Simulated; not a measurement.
# CH₇BSSi: one molecule under many settings

Aim: run CH₇BSSi under a spread of inputs, and see what each costs and gives.

Program: an electronic-structure code, Gaussian basis. Level of theory: the settings change from run to run. These are calculated values, not measurements.

**1. The geometry**

An earlier PBE0-D4 in a triple-zeta def2 set relaxation fixed the geometry.

SMILES `CSB[SiH3]`, 11 atoms, charge 0, spin multiplicity 1.

Atoms are counted from 1 here; the program's logs count them from 0.

Bond lengths: C1–S2 1.810 Å, C1–H5 1.090 Å, C1–H6 1.090 Å, C1–H7 1.088 Å, S2–B3 1.746 Å, B3–Si4 2.008 Å, B3–H8 1.196 Å, Si4–H9 1.491 Å, Si4–H10 1.489 Å, Si4–H11 1.491 Å. Angles: S2–C1–H5 108.9°, S2–C1–H6 108.9°, S2–C1–H7 109.9°, H5–C1–H6 109.0°, H5–C1–H7 110.0°, H6–C1–H7 110.0°, C1–S2–B3 106.9°, S2–B3–Si4 118.0°, S2–B3–H8 119.5°, Si4–B3–H8 122.5°, B3–Si4–H9 110.0°, B3–Si4–H10 112.9°, B3–Si4–H11 110.0°, H9–Si4–H10 108.2°, H9–Si4–H11 107.3°, H10–Si4–H11 108.2°.

Geometry (Å):

```xyz
11
CH7BSSi
C    -0.9374    1.9759    1.0046
S     0.3933    1.1274    0.1182
B    -0.1104   -0.5323   -0.0840
Si    1.1340   -1.7870   -1.0379
H    -1.3049    2.7969    0.3892
H    -0.5404    2.3799    1.9357
H    -1.7450    1.2780    1.2157
H    -1.1711   -0.8820    0.3442
H     0.4601   -2.3596   -2.2383
H     2.3933   -1.1289   -1.4820
H     1.4939   -2.9255   -0.1449
```

**2. PBE/ANO-RCC-VTZP**

This run has multiplicity 3, density fitting with cc-pVTZ-jkfit, a point charge of -1.00 e beside it.

Input file in.yaml:

```yaml
crystal:
  periodic: [false, false, false]
  atoms:
    - {symbol: C, position_ang: [-0.937432, 1.975930, 1.004647]}
    - {symbol: S, position_ang: [0.393273, 1.127432, 0.118199]}
    - {symbol: B, position_ang: [-0.110367, -0.532309, -0.084008]}
    - {symbol: Si, position_ang: [1.133984, -1.786993, -1.037894]}
    - {symbol: H, position_ang: [-1.304860, 2.796929, 0.389239]}
    - {symbol: H, position_ang: [-0.540388, 2.379928, 1.935731]}
    - {symbol: H, position_ang: [-1.744999, 1.278016, 1.215662]}
    - {symbol: H, position_ang: [-1.171103, -0.882009, 0.344152]}
    - {symbol: H, position_ang: [0.460082, -2.359640, -2.238313]}
    - {symbol: H, position_ang: [2.393316, -1.128894, -1.481992]}
    - {symbol: H, position_ang: [1.493894, -2.925490, -0.144922]}
basis:
  gaussian: {orbitals: ANO-RCC-VTZP, fitting: {mean_field: cc-pVTZ-jkfit}, point_charges: [{charge: -1.00, position_ang: [6.327, 0.863, 0.173]}]}
magnetization: {spin_polarized: true, initial_magnetization: 2}
hamiltonian: {xc: {name: PBE}}
```

Started as:

```sh
> dft run in.yaml --threads 2 --pin off --events-out ev --progress --plain --max-ram 4352MiB
```

Log:

```text
Functional definition: PBE
  name "PBE"
  cite "Perdew, Burke & Ernzerhof, Phys. Rev. Lett. 77, 3865 (1996) doi:10.1103/PhysRevLett.77.3865"
  parent pbe
  parameter kappa = 0.804
  parameter beta = 0.06672455060314922
  exchange = pbe_x(kappa = kappa, mu = beta*pi^2/3)
  correlation = pbe_c(beta = beta)
610 factors; integrals over basis functions are off by at most 4.3e-1 eV
mean field evaluation 1: about -20562.5534 eV, gradient 4.5e1 eV
mean field evaluation 2: about -20537.5452 eV, gradient 7.1e1 eV
mean field evaluation 4: about -20570.8286 eV, gradient 1.8e1 eV
mean field evaluation 8: about -20572.4400 eV, gradient 1.0e1 eV
mean field evaluation 16: about -20573.4385 eV, gradient 2.7e-1 eV
mean field evaluation 32: about -20572.9897 eV, gradient 5.3e0 eV
mean field -20573.44263208 eV, -756.0600715488 hartree, gradient 1.7e-5 eV, S^2 2.005766; 6 other end points of the search recorded, 0 dependent functions left out
reference -20573.44271605 eV, -756.0600746346 hartree; 25, 23 occupied and 201, 203 virtual orbitals, 610 factors
Total energy: -20573.44271605 eV, -756.0600746346 hartree
Relativity: scalar
```

It took 31 s on 2 threads of Arm Neoverse V2, shared host; peak memory 0.61 GiB.

⟨S²⟩ 2.006.

**3. BLYP/def2-TZVPD**

Options: charge -1, multiplicity 2, restricted open-shell orbitals, density fitting with cc-pVTZ-jkfit, relativity set to none.

in.yaml: that of step 2 with these lines changed.

```diff
@@ -15,4 +15,5 @@
 basis:
-  gaussian: {orbitals: ANO-RCC-VTZP, fitting: {mean_field: cc-pVTZ-jkfit}, point_charges: [{charge: -1.00, position_ang: [6.327, 0.863, 0.173]}]}
-magnetization: {spin_polarized: true, initial_magnetization: 2}
-hamiltonian: {xc: {name: PBE}}
+  gaussian: {orbitals: def2-TZVPD, fitting: {mean_field: cc-pVTZ-jkfit}}
+total_charge: -1
+magnetization: {spin_polarized: false, initial_magnetization: 1}
+hamiltonian: {xc: {name: BLYP}, pseudopotentials: {relativity: none}}
```

The command is unchanged.

Log, cut to the lines that bear on the results:

```text
Functional definition: BLYP
  name "BLYP"
  cite "Becke, Phys. Rev. A 38, 3098 (1988) doi:10.1103/PhysRevA.38.3098"
  cite "Lee, Yang & Parr, Phys. Rev. B 37, 785 (1988) doi:10.1103/PhysRevB.37.785"
[...]
610 factors; integrals over basis functions are off by at most 3.1e-1 eV
[...]
mean field -20540.19546426 eV, -754.8382606669 hartree, gradient 6.4e-6 eV, S^2 0.750000; 22 other end points of the search recorded, 0 dependent functions left out
reference -20540.19586032 eV, -754.8382752219 hartree; 25, 24 occupied and 201, 202 virtual orbitals, 610 factors
Total energy: -20540.19586032 eV, -754.8382752219 hartree
```

It took 49 s on 2 threads of Arm Neoverse V2, shared host; peak memory 0.48 GiB.

**4. B2PLYP/def2-TZVPP**

This run has coordinates scaled by 0.96, the search for lower states set to light.

Input file in.yaml:

```yaml
crystal:
  periodic: [false, false, false]
  atoms:
    - {symbol: C, position_ang: [-0.899934, 1.896893, 0.964461]}
    - {symbol: S, position_ang: [0.377542, 1.082335, 0.113471]}
    - {symbol: B, position_ang: [-0.105952, -0.511016, -0.080648]}
    - {symbol: Si, position_ang: [1.088624, -1.715514, -0.996378]}
    - {symbol: H, position_ang: [-1.252666, 2.685052, 0.373669]}
    - {symbol: H, position_ang: [-0.518772, 2.284731, 1.858301]}
    - {symbol: H, position_ang: [-1.675199, 1.226895, 1.167035]}
    - {symbol: H, position_ang: [-1.124259, -0.846728, 0.330386]}
    - {symbol: H, position_ang: [0.441678, -2.265255, -2.148781]}
    - {symbol: H, position_ang: [2.297583, -1.083738, -1.422713]}
    - {symbol: H, position_ang: [1.434138, -2.808470, -0.139125]}
basis:
  gaussian: {orbitals: def2-TZVPP}
hamiltonian: {xc: {name: B2PLYP}}
scf: {lower_state_search: light}
output: {forces: true}
```

Same command.

Log, cut to the lines that bear on the results:

```text
Functional definition: B2PLYP
  name "B2PLYP"
  cite "Grimme, J. Chem. Phys. 124, 034108 (2006) doi:10.1063/1.2148954"
  cite "Becke, Phys. Rev. A 38, 3098 (1988) doi:10.1103/PhysRevA.38.3098"
  cite "Lee, Yang & Parr, Phys. Rev. B 37, 785 (1988) doi:10.1103/PhysRevB.37.785"
[...]
1382 factors; integrals over basis functions are off by at most 1.0e-3 eV
[...]
mean field -20527.49971239 eV, -754.3717003914 hartree, gradient 3.8e-6 eV, S^2 0.000000; 0 other end points of the search recorded, 0 dependent functions left out
12 core orbitals not correlated: weight in the atoms' cores, before any rotation towards them, 1.000 or more for the frozen orbitals, at most 0.000 for the correlated occupied ones
reference -20527.49989730 eV, -754.3717071866 hartree; 12, 12 occupied and 220, 220 virtual orbitals, 1382 factors
second order -19.57919053 eV of doubles, -0.00000000 eV of singles
[...]
Atom 1 at     0.377542     1.082335     0.113471 Å, force     1.889206     1.116917    -0.628623 eV/Å
Atom 2 at    -0.105952    -0.511016    -0.080648 Å, force    -0.302919    -0.928946    -0.102942 eV/Å
Atom 3 at     1.088624    -1.715514    -0.996378 Å, force     0.110467    -0.187121    -0.105571 eV/Å
Atom 4 at    -1.252666     2.685052     0.373669 Å, force    -0.595431     1.229752    -0.804353 eV/Å
Atom 5 at    -0.518772     2.284731     1.858301 Å, force     0.477986     0.644142     1.367615 eV/Å
Atom 6 at    -1.675199     1.226895     1.167035 Å, force    -1.213533    -0.938637     0.346741 eV/Å
Atom 7 at    -1.124259    -0.846728     0.330386 Å, force    -0.987714    -0.341923     0.394399 eV/Å
Atom 8 at     0.441678    -2.265255    -2.148781 Å, force    -0.466977    -0.426365    -0.876538 eV/Å
Atom 9 at     2.297583    -1.083738    -1.422713 Å, force     0.921606     0.471598    -0.327428 eV/Å
Atom 10 at     1.434138    -2.808470    -0.139125 Å, force     0.276991    -0.833470     0.629707 eV/Å
Dipole moment:    -0.299975     0.358423     0.245149 e Å
```

Wall time 21 s (2 threads of Arm Neoverse V2, shared host); peak memory 0.76 GiB.

Largest force 2.283 eV/Å, dipole 2.54 D.

**5. wB97/aug-cc-pVDZ**

Options: the search for lower states set to full.

Input file in.yaml:

```yaml
crystal:
  periodic: [false, false, false]
  atoms:
    - {symbol: C, position_ang: [-0.937432, 1.975930, 1.004647]}
    - {symbol: S, position_ang: [0.393273, 1.127432, 0.118199]}
    - {symbol: B, position_ang: [-0.110367, -0.532309, -0.084008]}
    - {symbol: Si, position_ang: [1.133984, -1.786993, -1.037894]}
    - {symbol: H, position_ang: [-1.304860, 2.796929, 0.389239]}
    - {symbol: H, position_ang: [-0.540388, 2.379928, 1.935731]}
    - {symbol: H, position_ang: [-1.744999, 1.278016, 1.215662]}
    - {symbol: H, position_ang: [-1.171103, -0.882009, 0.344152]}
    - {symbol: H, position_ang: [0.460082, -2.359640, -2.238313]}
    - {symbol: H, position_ang: [2.393316, -1.128894, -1.481992]}
    - {symbol: H, position_ang: [1.493894, -2.925490, -0.144922]}
basis:
  gaussian: {orbitals: aug-cc-pVDZ}
hamiltonian: {xc: {name: wB97}}
scf: {lower_state_search: full}
```

The command is unchanged.

Log, cut to the lines that bear on the results:

```text
Functional definition: wB97
  name "wB97"
  cite "Chai & Head-Gordon, J. Chem. Phys. 128, 084106 (2008) doi:10.1063/1.2834918"
  cite "Becke, J. Chem. Phys. 107, 8554 (1997) doi:10.1063/1.475007"
[...]
  # The coefficients of nought are those of the uniform gas.
[...]
      + integral(e_c_pw_opposite_spin*poly(b97_u_opposite, 1, cos1, cos2, cos3, cos4))
1554 factors; their error is unknown
842 factors; integrals over basis functions are off by at most 1.0e-5 eV
[...]
mean field -20539.91068127 eV, -754.8277950852 hartree, gradient 3.0e-5 eV, S^2 0.000000; 0 other end points of the search recorded, 0 dependent functions left out
reference -20539.91065851 eV, -754.8277942487 hartree; 24, 24 occupied and 139, 139 virtual orbitals, 1554 factors
Total energy: -20539.91065851 eV, -754.8277942487 hartree
```

Run time: 9 s. Hardware: 2 threads of Arm Neoverse V2, shared host.

**6. MP2/STO-3G**

This run has coordinates scaled by 0.96, relativity set to none.

Input file in.yaml:

```yaml
crystal:
  periodic: [false, false, false]
  atoms:
    - {symbol: C, position_ang: [-0.899934, 1.896893, 0.964461]}
    - {symbol: S, position_ang: [0.377542, 1.082335, 0.113471]}
    - {symbol: B, position_ang: [-0.105952, -0.511016, -0.080648]}
    - {symbol: Si, position_ang: [1.088624, -1.715514, -0.996378]}
    - {symbol: H, position_ang: [-1.252666, 2.685052, 0.373669]}
    - {symbol: H, position_ang: [-0.518772, 2.284731, 1.858301]}
    - {symbol: H, position_ang: [-1.675199, 1.226895, 1.167035]}
    - {symbol: H, position_ang: [-1.124259, -0.846728, 0.330386]}
    - {symbol: H, position_ang: [0.441678, -2.265255, -2.148781]}
    - {symbol: H, position_ang: [2.297583, -1.083738, -1.422713]}
    - {symbol: H, position_ang: [1.434138, -2.808470, -0.139125]}
basis:
  gaussian: {orbitals: STO-3G}
hamiltonian: {xc: {name: HF}, pseudopotentials: {relativity: none}}
correlation: {method: mp2}
output: {forces: true}
```

Launched as before.

Log, cut to the lines that bear on the results:

```text
Functional definition: HF
  name "HF"
  cite "Fock, Z. Phys. 61, 126 (1930) doi:10.1007/BF01340294"
  parent pbe
[...]
424 factors; integrals over basis functions are off by at most 6.9e-5 eV
[...]
mean field -20263.07558246 eV, -744.6542928494 hartree, gradient 5.2e-7 eV, S^2 0.000000; 0 other end points of the search recorded, 0 dependent functions left out
12 core orbitals not correlated: weight in the atoms' cores, before any rotation towards them, 1.000 or more for the frozen orbitals, at most 0.000 for the correlated occupied ones
reference -20263.07558246 eV, -744.6542928494 hartree; 12, 12 occupied and 11, 11 virtual orbitals, 424 factors
second order -4.12588966 eV of doubles, -0.00000000 eV of singles
[...]
Total energy: -20267.20147212 eV, -744.8059164977 hartree
Atom 0 at    -0.899934     1.896893     0.964461 Å, force     0.008716    -0.181273    -0.053207 eV/Å
Atom 1 at     0.377542     1.082335     0.113471 Å, force     3.158647     0.511102    -1.418756 eV/Å
Atom 2 at    -0.105952    -0.511016    -0.080648 Å, force    -0.245726    -0.878870    -0.117577 eV/Å
Atom 3 at     1.088624    -1.715514    -0.996378 Å, force     0.054205    -0.601872    -0.190192 eV/Å
Atom 4 at    -1.252666     2.685052     0.373669 Å, force    -1.122845     2.097263    -1.303915 eV/Å
Atom 5 at    -0.518772     2.284731     1.858301 Å, force     0.697100     1.104519     2.377418 eV/Å
Atom 6 at    -1.675199     1.226895     1.167035 Å, force    -2.214831    -1.458825     0.701261 eV/Å
Atom 7 at    -1.124259    -0.846728     0.330386 Å, force    -0.712301    -0.346210     0.257390 eV/Å
Atom 8 at     0.441678    -2.265255    -2.148781 Å, force    -0.001163    -0.123995    -0.231130 eV/Å
Atom 9 at     2.297583    -1.083738    -1.422713 Å, force     0.230500     0.083388    -0.090990 eV/Å
Atom 10 at     1.434138    -2.808470    -0.139125 Å, force     0.147700    -0.205227     0.069698 eV/Å
Dipole moment:    -0.142506     0.359176     0.167742 e Å
```

Wall time 0.35 s (2 threads of Arm Neoverse V2, shared host).

Largest force 3.500 eV/Å, dipole 2.02 D.

(Part 1 of 2 ends here.)
